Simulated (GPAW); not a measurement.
# GaGe3 (Fm-3m) in GPAW: a series of runs

Aim: see how the results for GaGe3 move with the level of theory and the settings. Levels: PBEsol+D3(BJ)+ATM, PBEsol+D4. Tasks: relaxation of cell and atoms.

All numbers are computed with GPAW 26.7.0; they aren't measurements. Logs are shortened: lines on timing, memory, paths and dates and some standing lists are left out, and cuts for length are marked. The log counts tension as positive stress, the text compression.

## 1. The crystal as given

The structure is cubic, space group Fm-3m (No. 225). Conventional cell: a = 6.774 Å, b = 6.774 Å, c = 6.774 Å, α = 90.00°, β = 90.00°, γ = 90.00°. Ge (site symmetry m-3m) is surrounded by 8 Ge at 2.93 Å. Ge (site symmetry -43m) has 4 Ge at 2.93 Å and 4 Ga at 2.93 Å as nearest neighbours. Around Ga (site symmetry m-3m) lie 8 Ge at 2.93 Å.

The cell comes from a database or a generator and needn't be the stable form of this composition.

## 2. Relaxation of cell and atoms, PBEsol+D3(BJ)+ATM

File run.py:

```python
from ase import Atoms
from ase.calculators.mixing import SumCalculator
from ase.filters import FrechetCellFilter
from ase.io import write
from ase.optimize import BFGS
from dftd3.ase import DFTD3
from gpaw import GPAW, PW, setup_paths

setup_paths.insert(0, '.')

atoms = Atoms(['Ge', 'Ge', 'Ge', 'Ga'],
              cell=[[0.0, 3.387167, 3.387167],
                    [3.387167, 0.0, 3.387167],
                    [3.387167, 3.387167, 0.0]],
              scaled_positions=[[0.5, 0.5, 0.5],
                                [0.75, 0.75, 0.75],
                                [0.25, 0.25, 0.25],
                                [0.0, 0.0, 0.0]],
              pbc=True)

calc = GPAW(mode=PW(600),
            xc='PBEsol',
            kpts={'size': (7, 7, 7), 'gamma': True},
            occupations={'name': 'fermi-dirac', 'width': 0.05},
            nbands=18,
            convergence={'density': 1e-05, 'forces': 0.0001},
            maxiter=150,
            txt='gpaw.txt')
atoms.calc = SumCalculator([calc, DFTD3(damping='d3bj', params_tweaks=dict(method='pbesol', atm=True))])
opt = BFGS(FrechetCellFilter(atoms), trajectory='relax.traj', logfile='-')
done = opt.run(fmax=0.02, steps=60)
calc.write('gs.gpw')
write('result.traj', atoms)
print('Converged:', done)
print('Cell:', atoms.cell.cellpar().round(4))
print('Volume:', round(atoms.get_volume(), 4))
print(atoms.get_scaled_positions().round(5))
```

Potentials or basis: PAW data sets generated in the run's folder for this functional, pw.

Command:

```sh
gpaw-setup -f PBEsol Ga Ge
OMP_NUM_THREADS=1 python run.py
```

gpaw.txt:

```text
__  _  _
 | _ |_)|_||  |
 |__||  | ||/\| - 26.7.0

Input parameters:
  mode=PW(ecut=600.0),
  convergence={'density': 1e-05, 'forces': 0.0001},
  kpts=MonkhorstPack(size=(7, 7, 7), gamma=True),
  maxiter=150,
  nbands=18,
  occupations=Occupations(name='fermi-dirac', width=0.05),
  xc=XC(name='PBEsol')

Diagonalizing LCAO Hamiltonian
Converting LCAO to pw mode

                       Ge

                  Ge

            Ge

       Ga

Atoms  # Å, Bohr magnetons
|   | symbol |        x |        y |        z |    initial magnetic moments |
|---|--------|----------|----------|----------|-----------------------------|
| 0 |     Ge | 3.387167 | 3.387167 | 3.387167 | ( 0.0000,  0.0000,  0.0000) |
| 1 |     Ge | 5.080750 | 5.080750 | 5.080750 | ( 0.0000,  0.0000,  0.0000) |
| 2 |     Ge | 1.693583 | 1.693583 | 1.693583 | ( 0.0000,  0.0000,  0.0000) |
| 3 |     Ga | 0.000000 | 0.000000 | 0.000000 | ( 0.0000,  0.0000,  0.0000) |

Unit cell  # Å
| periodic |        x |        y |        z |  lengths |    angles |
|----------|----------|----------|----------|----------|-----------|
|      yes | 0.000000 | 3.387167 | 3.387167 | 4.790178 | 60.000000 |
|      yes | 3.387167 | 0.000000 | 3.387167 | 4.790178 | 60.000000 |
|      yes | 3.387167 | 3.387167 | 0.000000 | 4.790178 | 60.000000 |

Number of symmetries: 48
Symmetry operations  # r_c * U_cc + t_c -> r_c
|    | kind |            matrix            |
|----|------|------------------------------|
|  0 |  σ   |  1, 0, 0,  1, 0,-1,  1,-1, 0 |
|  1 |  C2  |  1, 0, 0,  1,-1, 0,  1, 0,-1 |
|  2 |  E   |  1, 0, 0,  0, 1, 0,  0, 0, 1 |
|  3 |  σ   |  1, 0, 0,  0, 0, 1,  0, 1, 0 |
|  4 |  C4  |  1, 0,-1,  1, 0, 0,  1,-1, 0 |
|  5 |  S6  |  1, 0,-1,  1,-1, 0,  1, 0, 0 |
|  6 |  σ   |  1, 0,-1,  0, 1,-1,  0, 0,-1 |
|  7 |  C3  |  1, 0,-1,  0, 0,-1,  0, 1,-1 |
|  8 |  S6  |  1,-1, 0,  1, 0, 0,  1, 0,-1 |
|  9 |  C4  |  1,-1, 0,  1, 0,-1,  1, 0, 0 |
| 10 |  C3  |  1,-1, 0,  0,-1, 1,  0,-1, 0 |
| 11 |  σ   |  1,-1, 0,  0,-1, 0,  0,-1, 1 |
| 12 |  σ   |  0, 1, 0,  1, 0, 0,  0, 0, 1 |
| 13 |  C4  |  0, 1, 0,  0, 1,-1, -1, 1, 0 |
| 14 |  C3  |  0, 1, 0,  0, 0, 1,  1, 0, 0 |
| 15 |  S6  |  0, 1, 0, -1, 1, 0,  0, 1,-1 |
| 16 |  C2  |  0, 1,-1,  1, 0,-1,  0, 0,-1 |
| 17 |  σ   |  0, 1,-1,  0, 1, 0, -1, 1, 0 |
| 18 |  S4  |  0, 1,-1,  0, 0,-1,  1, 0,-1 |
| 19 |  C4  |  0, 1,-1, -1, 1, 0,  0, 1, 0 |
| 20 |  C3  |  0, 0, 1,  1, 0, 0,  0, 1, 0 |
| 21 |  σ   |  0, 0, 1,  0, 1, 0,  1, 0, 0 |
[... 159 lines left out ...]
SCF iterations
|iter     | |      energy | eigst |  dens |force |
|---------|-|-------------|-------|-------|------|
|iter:   1| |  -17.415043 | -0.69 |       |      |
|iter:   2| |  -17.409251 | -3.05 | -1.22 |      |
|iter:   3| |  -17.355419 | -3.37 | -1.25 |      |
|iter:   4| |  -17.351893 | -4.23 | -1.85 |      |
|iter:   5| |  -17.351884c| -5.67 | -2.84 |      |
|iter:   6| |  -17.351875c| -6.45 | -3.24 |      |
|iter:   7| |  -17.351876c| -8.18c| -4.12 |      |
|iter:   8| |  -17.351876c| -8.83c| -4.88 |      |
|iter:   9| |  -17.351876c| -9.51c| -5.30c|      |
|iter:  10| |  -17.351876c|-10.42c| -6.61c|-16.76c|

Converged in 10 steps
Energy contributions relative to reference atoms: (reference = -224011.715208)

Energy contributions:
  Kinetic:          21.821529
  Coulomb:         -19.794608
  Zero:             -0.012691
  External:          0.000000
  Xc:              -19.361544
  Entropy:          -0.009125
  Spinorbit:         0.000000
  ----------------------------
  Free energy:     -17.356439
  Extrapolated:    -17.351876

dipole moment: (-17.489367, -17.489367, -17.489367)  # |e|*Ang

Fermi level: 6.983
Eigenvalues  # (at kpt = [0.000, 0.000, 0.000])
| band index |      eig [eV] | occ [0-2] |
|------------|---------------|-----------|
|          0 |        -5.452 |     2.000 |
|        ... |               |           |
|          2 |         2.415 |     2.000 |
|          3 |         5.434 |     2.000 |
|          4 |         5.434 |     2.000 |
|          5 |         5.434 |     2.000 |
|          6 |         5.736 |     2.000 |
|          7 |         5.736 |     2.000 |
[... 29 lines left out ...]
Interpolating wave functions to new cell

                       Ge

                  Ge

            Ge

       Ga

Atoms  # Å, Bohr magnetons
|   | symbol |         x |        y |         z |    initial magnetic moments |
|---|--------|-----------|----------|-----------|-----------------------------|
| 0 |     Ge |  3.377632 | 3.377632 |  3.377632 | ( 0.0000,  0.0000,  0.0000) |
| 1 |     Ge |  5.066449 | 5.066449 |  5.066449 | ( 0.0000,  0.0000,  0.0000) |
| 2 |     Ge |  1.688816 | 1.688816 |  1.688816 | ( 0.0000,  0.0000,  0.0000) |
| 3 |     Ga | -0.000000 | 0.000000 | -0.000000 | ( 0.0000,  0.0000,  0.0000) |

Unit cell  # Å
| periodic |         x |         y |         z |  lengths |    angles |
|----------|-----------|-----------|-----------|----------|-----------|
|      yes | -0.000000 |  3.377632 |  3.377632 | 4.776694 | 60.000000 |
|      yes |  3.377632 | -0.000000 |  3.377632 | 4.776694 | 60.000000 |
|      yes |  3.377632 |  3.377632 | -0.000000 | 4.776694 | 60.000000 |

Number of symmetries: 48
Symmetry operations  # r_c * U_cc + t_c -> r_c
|    | kind |            matrix            |
|----|------|------------------------------|
|  0 |  σ   |  1, 0, 0,  1, 0,-1,  1,-1, 0 |
|  1 |  C2  |  1, 0, 0,  1,-1, 0,  1, 0,-1 |
|  2 |  E   |  1, 0, 0,  0, 1, 0,  0, 0, 1 |
|  3 |  σ   |  1, 0, 0,  0, 0, 1,  0, 1, 0 |
|  4 |  C4  |  1, 0,-1,  1, 0, 0,  1,-1, 0 |
|  5 |  S6  |  1, 0,-1,  1,-1, 0,  1, 0, 0 |
|  6 |  σ   |  1, 0,-1,  0, 1,-1,  0, 0,-1 |
|  7 |  C3  |  1, 0,-1,  0, 0,-1,  0, 1,-1 |
|  8 |  S6  |  1,-1, 0,  1, 0, 0,  1, 0,-1 |
|  9 |  C4  |  1,-1, 0,  1, 0,-1,  1, 0, 0 |
| 10 |  C3  |  1,-1, 0,  0,-1, 1,  0,-1, 0 |
| 11 |  σ   |  1,-1, 0,  0,-1, 0,  0,-1, 1 |
| 12 |  σ   |  0, 1, 0,  1, 0, 0,  0, 0, 1 |
| 13 |  C4  |  0, 1, 0,  0, 1,-1, -1, 1, 0 |
| 14 |  C3  |  0, 1, 0,  0, 0, 1,  1, 0, 0 |
| 15 |  S6  |  0, 1, 0, -1, 1, 0,  0, 1,-1 |
| 16 |  C2  |  0, 1,-1,  1, 0,-1,  0, 0,-1 |
| 17 |  σ   |  0, 1,-1,  0, 1, 0, -1, 1, 0 |
| 18 |  S4  |  0, 1,-1,  0, 0,-1,  1, 0,-1 |
| 19 |  C4  |  0, 1,-1, -1, 1, 0,  0, 1, 0 |
| 20 |  C3  |  0, 0, 1,  1, 0, 0,  0, 1, 0 |
| 21 |  σ   |  0, 0, 1,  0, 1, 0,  1, 0, 0 |
[... 230 lines left out ...]
Interpolating wave functions to new cell

                      Ge

                 Ge

            Ge

       Ga

Atoms  # Å, Bohr magnetons
|   | symbol |        x |        y |         z |    initial magnetic moments |
|---|--------|----------|----------|-----------|-----------------------------|
| 0 |     Ge | 3.262782 | 3.262782 |  3.262782 | ( 0.0000,  0.0000,  0.0000) |
| 1 |     Ge | 4.894174 | 4.894174 |  4.894174 | ( 0.0000,  0.0000,  0.0000) |
| 2 |     Ge | 1.631391 | 1.631391 |  1.631391 | ( 0.0000,  0.0000,  0.0000) |
| 3 |     Ga | 0.000000 | 0.000000 | -0.000000 | ( 0.0000,  0.0000,  0.0000) |

Unit cell  # Å
| periodic |         x |         y |        z |  lengths |    angles |
|----------|-----------|-----------|----------|----------|-----------|
|      yes | -0.000000 |  3.262782 | 3.262782 | 4.614271 | 60.000000 |
|      yes |  3.262782 | -0.000000 | 3.262782 | 4.614271 | 60.000000 |
|      yes |  3.262782 |  3.262782 | 0.000000 | 4.614271 | 60.000000 |

Number of symmetries: 48
Symmetry operations  # r_c * U_cc + t_c -> r_c
|    | kind |            matrix            |
|----|------|------------------------------|
|  0 |  σ   |  1, 0, 0,  1, 0,-1,  1,-1, 0 |
|  1 |  C2  |  1, 0, 0,  1,-1, 0,  1, 0,-1 |
|  2 |  E   |  1, 0, 0,  0, 1, 0,  0, 0, 1 |
|  3 |  σ   |  1, 0, 0,  0, 0, 1,  0, 1, 0 |
|  4 |  C4  |  1, 0,-1,  1, 0, 0,  1,-1, 0 |
|  5 |  S6  |  1, 0,-1,  1,-1, 0,  1, 0, 0 |
|  6 |  σ   |  1, 0,-1,  0, 1,-1,  0, 0,-1 |
|  7 |  C3  |  1, 0,-1,  0, 0,-1,  0, 1,-1 |
|  8 |  S6  |  1,-1, 0,  1, 0, 0,  1, 0,-1 |
|  9 |  C4  |  1,-1, 0,  1, 0,-1,  1, 0, 0 |
| 10 |  C3  |  1,-1, 0,  0,-1, 1,  0,-1, 0 |
| 11 |  σ   |  1,-1, 0,  0,-1, 0,  0,-1, 1 |
| 12 |  σ   |  0, 1, 0,  1, 0, 0,  0, 0, 1 |
| 13 |  C4  |  0, 1, 0,  0, 1,-1, -1, 1, 0 |
| 14 |  C3  |  0, 1, 0,  0, 0, 1,  1, 0, 0 |
| 15 |  S6  |  0, 1, 0, -1, 1, 0,  0, 1,-1 |
| 16 |  C2  |  0, 1,-1,  1, 0,-1,  0, 0,-1 |
| 17 |  σ   |  0, 1,-1,  0, 1, 0, -1, 1, 0 |
| 18 |  S4  |  0, 1,-1,  0, 0,-1,  1, 0,-1 |
| 19 |  C4  |  0, 1,-1, -1, 1, 0,  0, 1, 0 |
| 20 |  C3  |  0, 0, 1,  1, 0, 0,  0, 1, 0 |
| 21 |  σ   |  0, 0, 1,  0, 1, 0,  1, 0, 0 |
[... 231 lines left out ...]
Interpolating wave functions to new cell

                      Ge

                 Ge

            Ge

       Ga

Atoms  # Å, Bohr magnetons
|   | symbol |         x |        y |         z |    initial magnetic moments |
|---|--------|-----------|----------|-----------|-----------------------------|
| 0 |     Ge |  3.281913 | 3.281913 |  3.281913 | ( 0.0000,  0.0000,  0.0000) |
| 1 |     Ge |  4.922869 | 4.922869 |  4.922869 | ( 0.0000,  0.0000,  0.0000) |
| 2 |     Ge |  1.640956 | 1.640956 |  1.640956 | ( 0.0000,  0.0000,  0.0000) |
| 3 |     Ga | -0.000000 | 0.000000 | -0.000000 | ( 0.0000,  0.0000,  0.0000) |

Unit cell  # Å
| periodic |         x |         y |        z |  lengths |    angles |
|----------|-----------|-----------|----------|----------|-----------|
|      yes | -0.000000 |  3.281913 | 3.281913 | 4.641326 | 60.000000 |
|      yes |  3.281913 | -0.000000 | 3.281913 | 4.641326 | 60.000000 |
|      yes |  3.281913 |  3.281913 | 0.000000 | 4.641326 | 60.000000 |

Number of symmetries: 48
Symmetry operations  # r_c * U_cc + t_c -> r_c
|    | kind |            matrix            |
|----|------|------------------------------|
|  0 |  σ   |  1, 0, 0,  1, 0,-1,  1,-1, 0 |
|  1 |  C2  |  1, 0, 0,  1,-1, 0,  1, 0,-1 |
|  2 |  E   |  1, 0, 0,  0, 1, 0,  0, 0, 1 |
|  3 |  σ   |  1, 0, 0,  0, 0, 1,  0, 1, 0 |
|  4 |  C4  |  1, 0,-1,  1, 0, 0,  1,-1, 0 |
|  5 |  S6  |  1, 0,-1,  1,-1, 0,  1, 0, 0 |
|  6 |  σ   |  1, 0,-1,  0, 1,-1,  0, 0,-1 |
|  7 |  C3  |  1, 0,-1,  0, 0,-1,  0, 1,-1 |
|  8 |  S6  |  1,-1, 0,  1, 0, 0,  1, 0,-1 |
|  9 |  C4  |  1,-1, 0,  1, 0,-1,  1, 0, 0 |
| 10 |  C3  |  1,-1, 0,  0,-1, 1,  0,-1, 0 |
| 11 |  σ   |  1,-1, 0,  0,-1, 0,  0,-1, 1 |
| 12 |  σ   |  0, 1, 0,  1, 0, 0,  0, 0, 1 |
| 13 |  C4  |  0, 1, 0,  0, 1,-1, -1, 1, 0 |
| 14 |  C3  |  0, 1, 0,  0, 0, 1,  1, 0, 0 |
| 15 |  S6  |  0, 1, 0, -1, 1, 0,  0, 1,-1 |
| 16 |  C2  |  0, 1,-1,  1, 0,-1,  0, 0,-1 |
| 17 |  σ   |  0, 1,-1,  0, 1, 0, -1, 1, 0 |
| 18 |  S4  |  0, 1,-1,  0, 0,-1,  1, 0,-1 |
| 19 |  C4  |  0, 1,-1, -1, 1, 0,  0, 1, 0 |
| 20 |  C3  |  0, 0, 1,  1, 0, 0,  0, 1, 0 |
| 21 |  σ   |  0, 0, 1,  0, 1, 0,  1, 0, 0 |
[... 212 lines left out ...]
No gap
No difference between direct/indirect transitions

Stress tensor  # eV/Ang^3
|         x |         y |         z |
|-----------|-----------|-----------|
| -0.016535 | -0.000000 |  0.000000 |
| -0.000000 | -0.016535 | -0.000000 |
|  0.000000 | -0.000000 | -0.016535 |

Forces  # eV/Ang
|       x |        y |        z |
|---------|----------|----------|
| 0.00000 |  0.00000 |  0.00000 |  # Ge   0
| 0.00000 |  0.00000 | -0.00000 |  # Ge   1
| 0.00000 |  0.00000 | -0.00000 |  # Ge   2
| 0.00000 | -0.00000 |  0.00000 |  # Ga   3

# Writing to gs.gpw (mode='')
```

Wall time 2 min (1 thread of Arm Neoverse N1, shared host); peak memory 0.21 GiB.

What came out:

```yaml
Free_energy: -18.6881 eV
Relaxed_volume: 17.67 Å³/atom
Relaxed_cell: a = 4.641 Å, b = 4.641 Å, c = 4.641 Å, α = 60.00°, β = 60.00°, γ = 60.00°
Space_group_after_relaxing_to_0.05_Å: Fm-3m (No. 225)
Energy_gained_by_relaxing: 39.7 meV/atom
Ionic_steps: 4
Pressure_after_relaxing: -0.2 GPa
Band_gap_on_the_k_mesh: none (metal or under the smearing width)
Dispersion_energy_per_atom: -0.322 eV
```

Step by step:
```
step  energy change (eV)  largest force (eV/Å)  pressure (GPa)  volume (Å³)
   1              0.0000                0.0000           -6.51        77.72
   2             -0.0257                0.0000           -6.07        77.07
   3             -0.1538                0.0000            1.37        69.47
   4             -0.1589                0.0000           -0.17        70.70
```

Final structure:
```
CELL_PARAMETERS angstrom
0.00000 3.28191 3.28191
3.28191 0.00000 3.28191
3.28191 3.28191 0.00000
ATOMIC_POSITIONS crystal
Ge 0.50000 0.50000 0.50000
Ge 0.75000 0.75000 0.75000
Ge 0.25000 0.25000 0.25000
Ga 0.00000 0.00000 0.00000
```

Caveat: the real-space grid changes only in steps as the cell moves; pairwise dispersion overbinds metals, which lowers pressure and volume.

(Continued in part 2 of 2.)
